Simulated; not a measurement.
**C₄HF₅: reading failed and doubtful runs**

3 inputs were typed for C₄HF₅. Each is run as it stands; the log then has to tell whether the result can be used.

Program: an electronic-structure code, Gaussian basis. Level of theory: the settings change from run to run. These are calculated values, not measurements.

### 1 The molecule

The structure was relaxed beforehand with PBE0-D4 in a triple-zeta def2 set.

SMILES `FC1=CC(F)(F)C1(F)F`, 10 atoms, charge 0, spin multiplicity 1.

Atoms are counted from 1 here; the program's logs count them from 0.

Bond lengths: F1–C2 1.303 Å, C2–C3 1.332 Å, C2–C7 1.502 Å, C3–C4 1.499 Å, C3–H10 1.079 Å, C4–F5 1.344 Å, C4–F6 1.344 Å, C4–C7 1.566 Å, C7–F8 1.339 Å, C7–F9 1.339 Å. Angles: F1–C2–C3 133.9°, F1–C2–C7 129.4°, C3–C2–C7 96.7°, C2–C3–C4 92.2°, C2–C3–H10 135.5°, C4–C3–H10 132.3°, C3–C4–F5 116.2°, C3–C4–F6 116.2°, C3–C4–C7 87.5°, F5–C4–F6 107.3°, F5–C4–C7 114.5°, F6–C4–C7 114.5°, C2–C7–C4 83.5°, C2–C7–F8 116.6°, C2–C7–F9 116.6°, C4–C7–F8 115.5°, C4–C7–F9 115.5°, F8–C7–F9 107.8°.

### 2 Try 1

The input, in.yaml:

```yaml
crystal:
  periodic: [false, false, false]
  atoms:
    - {symbol: F, position_ang: [1.119950, -0.969947, -0.597821]}
    - {symbol: C, position_ang: [0.470668, -0.472257, -0.284403]}
    - {symbol: C, position_ang: [0.398934, 0.346754, -0.610807]}
    - {symbol: C, position_ang: [-0.356286, 0.546045, 0.088768]}
    - {symbol: F, position_ang: [-1.220552, 0.603865, -0.199224]}
    - {symbol: F, position_ang: [-0.188679, 1.026680, 0.760877]}
    - {symbol: C, position_ang: [-0.151135, -0.415911, 0.367422]}
    - {symbol: F, position_ang: [-0.895243, -1.076020, 0.269145]}
    - {symbol: F, position_ang: [0.117470, -0.582779, 1.120211]}
    - {symbol: H, position_ang: [0.591666, 0.736540, -1.139125]}
basis:
  gaussian: {orbitals: def2-SVPD}
magnetization: {spin_polarized: true, initial_magnetization: 0}
hamiltonian: {xc: {name: HF}}
correlation: {method: mp2}
accuracy: high
output: {forces: true}
```

On the command line:

```
$ dft run in.yaml --threads 4 --pin off --events-out ev --progress --plain --max-ram 11315MiB
```

What it wrote, cut to the lines that bear on the results:

```text
Functional definition: HF
  name "HF"
  cite "Fock, Z. Phys. 61, 126 (1930) doi:10.1007/BF01340294"
  parent pbe
[...]
3800 factors; integrals over basis functions are off by at most 2.8e-9 eV
[...]
mean field -17494.16294288 eV, -642.8986301814 hartree, gradient 5.2e-8 eV, S^2 0.000000; 0 other end points of the search recorded, 0 dependent functions left out
9 core orbitals not correlated: weight in the atoms' cores, before any rotation towards them, 1.000 or more for the frozen orbitals, at most 0.000 for the correlated occupied ones
reference -17494.16294288 eV, -642.8986301814 hartree; 26, 26 occupied and 168, 168 virtual orbitals, 3800 factors
second order -37.77273714 eV of doubles, -0.00000000 eV of singles
[...]
Total energy: -17531.93568002 eV, -644.2867526679 hartree
Atom 0 at     1.119950    -0.969947    -0.597821 Å, force    84.857905   -79.445956   -35.087164 eV/Å
Atom 1 at     0.470668    -0.472257    -0.284403 Å, force    17.149530   -30.747637   -21.300411 eV/Å
Atom 2 at     0.398934     0.346754    -0.610807 Å, force     7.178859    69.805061   -37.304359 eV/Å
Atom 3 at    -0.356286     0.546045     0.088768 Å, force     5.588973   -16.355879   -60.345354 eV/Å
Atom 4 at    -1.220552     0.603865    -0.199224 Å, force   -99.459966    12.807525   -38.007570 eV/Å
Atom 5 at    -0.188679     1.026680     0.760877 Å, force    31.465069    98.816094   118.963578 eV/Å
Atom 6 at    -0.151135    -0.415911     0.367422 Å, force   -71.384107    -8.808905   -43.399071 eV/Å
Atom 7 at    -0.895243    -1.076020     0.269145 Å, force   -57.558238   -46.026725   -15.250655 eV/Å
Atom 8 at     0.117470    -0.582779     1.120211 Å, force    66.003067   -29.475008   171.497711 eV/Å
Atom 9 at     0.591666     0.736540    -1.139125 Å, force    16.158908    29.431431   -39.766707 eV/Å
Dipole moment:     0.225846     0.002901    -0.076468 e Å
```

Run time: 51 s. Hardware: 4 threads of AMD EPYC 9R14, shared host; peak memory 1.8 GiB.

**Diagnosis.** The run converged, but a converged run isn't a right one. The geometry is squeezed well below its size. The shortest distance is 0.68 Å (C3–H10), against 1.08 Å in the relaxed molecule. Its energy is no property of the relaxed molecule. Cure: use the relaxed coordinates.

### 3 Try 2

The input, in.yaml:

```yaml
crystal:
  periodic: [false, false, false]
  atoms:
    - {symbol: F, position_ang: [1.599929, -1.616579, -0.854030]}
    - {symbol: C, position_ang: [0.784446, -0.674653, -0.474005]}
    - {symbol: C, position_ang: [0.569906, 0.577924, -0.872581]}
    - {symbol: C, position_ang: [-0.508980, 0.780064, 0.147946]}
    - {symbol: F, position_ang: [-1.743646, 1.006442, -0.332040]}
    - {symbol: F, position_ang: [-0.269542, 1.711134, 1.086967]}
    - {symbol: C, position_ang: [-0.251891, -0.693184, 0.612371]}
    - {symbol: F, position_ang: [-1.278918, -1.537171, 0.448575]}
    - {symbol: F, position_ang: [0.195783, -0.832542, 1.867018]}
    - {symbol: H, position_ang: [0.986110, 1.227566, -1.627321]}
basis:
  gaussian: {orbitals: x2c-TZVPPall, fitting: {mean_field: def2-universal-jkfit}, final_grid: {core_spheres: 5, valence_spheres: 4, degree: 11}, point_charges: [{charge: 0.50, position_ang: [4.643, 0.317, 0.863]}]}
magnetization: {spin_polarized: true, initial_magnetization: 1}
hamiltonian: {xc: {name: BHLYP}, dispersion: d3bj}
```

Same command.

What it wrote:

```text
Error: a molecule whose nuclei and cores have a total charge of 70 cannot have a net charge of 0 together with 1 unpaired electrons
```

Run time: 0.05 s. Hardware: 4 threads of AMD EPYC 9R14, shared host.

What is wrong: Refused before any calculation. The number of unpaired electrons doesn't fit the electron count. Cure: make charge and initial_magnetization agree: an even electron count takes an even number of unpaired electrons, and remove the point charge.

### 4 Try 3

The input, in.yaml:

```yaml
crystal:
  periodic: [false, false, false]
  atoms:
    - {symbol: F, position_ang: [3.023429, -3.054893, -1.613883]}
    - {symbol: C, position_ang: [1.482389, -1.274911, -0.895741]}
    - {symbol: C, position_ang: [1.076967, 1.092118, -1.648940]}
    - {symbol: C, position_ang: [-0.961832, 1.474108, 0.279578]}
    - {symbol: F, position_ang: [-3.295014, 1.901900, -0.627466]}
    - {symbol: F, position_ang: [-0.509361, 3.233575, 2.054071]}
    - {symbol: C, position_ang: [-0.476005, -1.309929, 1.157213]}
    - {symbol: F, position_ang: [-2.416806, -2.904833, 0.847684]}
    - {symbol: F, position_ang: [0.369977, -1.573276, 3.528155]}
    - {symbol: H, position_ang: [1.863479, 2.319765, -3.075192]}
basis:
  gaussian: {orbitals: cc-pVDZ, point_charges: [{charge: 2.00, position_ang: [4.582, -0.453, 0.297]}]}
magnetization: {spin_polarized: true, initial_magnetization: 2}
hamiltonian: {xc: {name: r2SCAN50}, dispersion: d3bj}
```

Same command.

What it wrote:

```text
Warning: the engine holds no damping parameters fitted to this dispersion correction and functional, so the run takes those fitted to r2scan50 beside the three-body term, which d3bj leaves out (hamiltonian.dispersion, under Limitations)
Functional definition: r2SCAN50
  name "r2SCAN50"
  cite "Bursch, Neugebauer, Ehlert & Grimme, J. Chem. Phys. 156, 134105 (2022) doi:10.1063/5.0086040"
  cite "Furness, Kaplan, Ning, Perdew & Sun, J. Phys. Chem. Lett. 11, 8208 (2020) doi:10.1021/acs.jpclett.0c02405"
  cite "Furness, Kaplan, Ning, Perdew & Sun, J. Phys. Chem. Lett. 11, 9248 (2020) doi:10.1021/acs.jpclett.0c03077"
  parent r2scan
  parameter a = 0.5
  parameter k0 = 0.174
  parameter k1 = 0.065
  parameter a1 = 4.9479
  exchange = (1 - a)*r2scan_x(k0 = k0, k1 = k1, a1 = a1) + a*exact_x
  correlation = r2scan_c
1230 factors; integrals over basis functions are off by at most 9.1e-4 eV
mean field evaluation 1: about -17634.7934 eV, gradient 7.8e1 eV
mean field evaluation 2: about -16113.1056 eV, gradient 3.7e2 eV
mean field evaluation 4: about -17001.4193 eV, gradient 2.2e2 eV
mean field evaluation 8: about -17690.4480 eV, gradient 9.1e0 eV
mean field evaluation 16: about -17696.0562 eV, gradient 2.4e-1 eV
mean field evaluation 32: about -17696.0815 eV, gradient 1.4e-5 eV
mean field evaluation 64: about -17695.9302 eV, gradient 7.0e-1 eV
mean field evaluation 96: about -17695.7748 eV, gradient 3.2e-1 eV
mean field evaluation 128: about -17691.4675 eV, gradient 2.3e1 eV
mean field evaluation 160: about -17696.1297 eV, gradient 8.6e-2 eV
Error: SIGTERM received: run cancelled behind 178 evaluations of the mean field
```

It took 91 s on 4 threads of AMD EPYC 9R14, shared host.

Diagnosis: Time ran out. The coordinates are in bohr but typed as ångström. The shortest distance is 2.04 Å (C3–H10), against 1.08 Å in the relaxed molecule. It also asks for charge 0 and multiplicity 3, another species or state than the molecule above. To mend it, take the coordinates from the file in ångström, and remove the point charge, and set charge and spin to those of the species named.

### 5 How the tries ended

```tsv
try	level	ended	cause	time
1	MP2/def2-SVPD	converged	the geometry is squeezed well below its size	51 s
2	BHLYP/x2c-TZVPPall	refused	the number of unpaired electrons doesn't fit the electron count	0.05 s
3	r2SCAN50/cc-pVDZ	timeout	the coordinates are in bohr but typed as ångström	91 s
```

**Reading.** 1 converged, 1 refused, 1 timeout. A refusal costs next to no computing time. The dangerous case is the input that converges on a wrong geometry, charge, spin, basis or grid: often only a look at the input shows it.
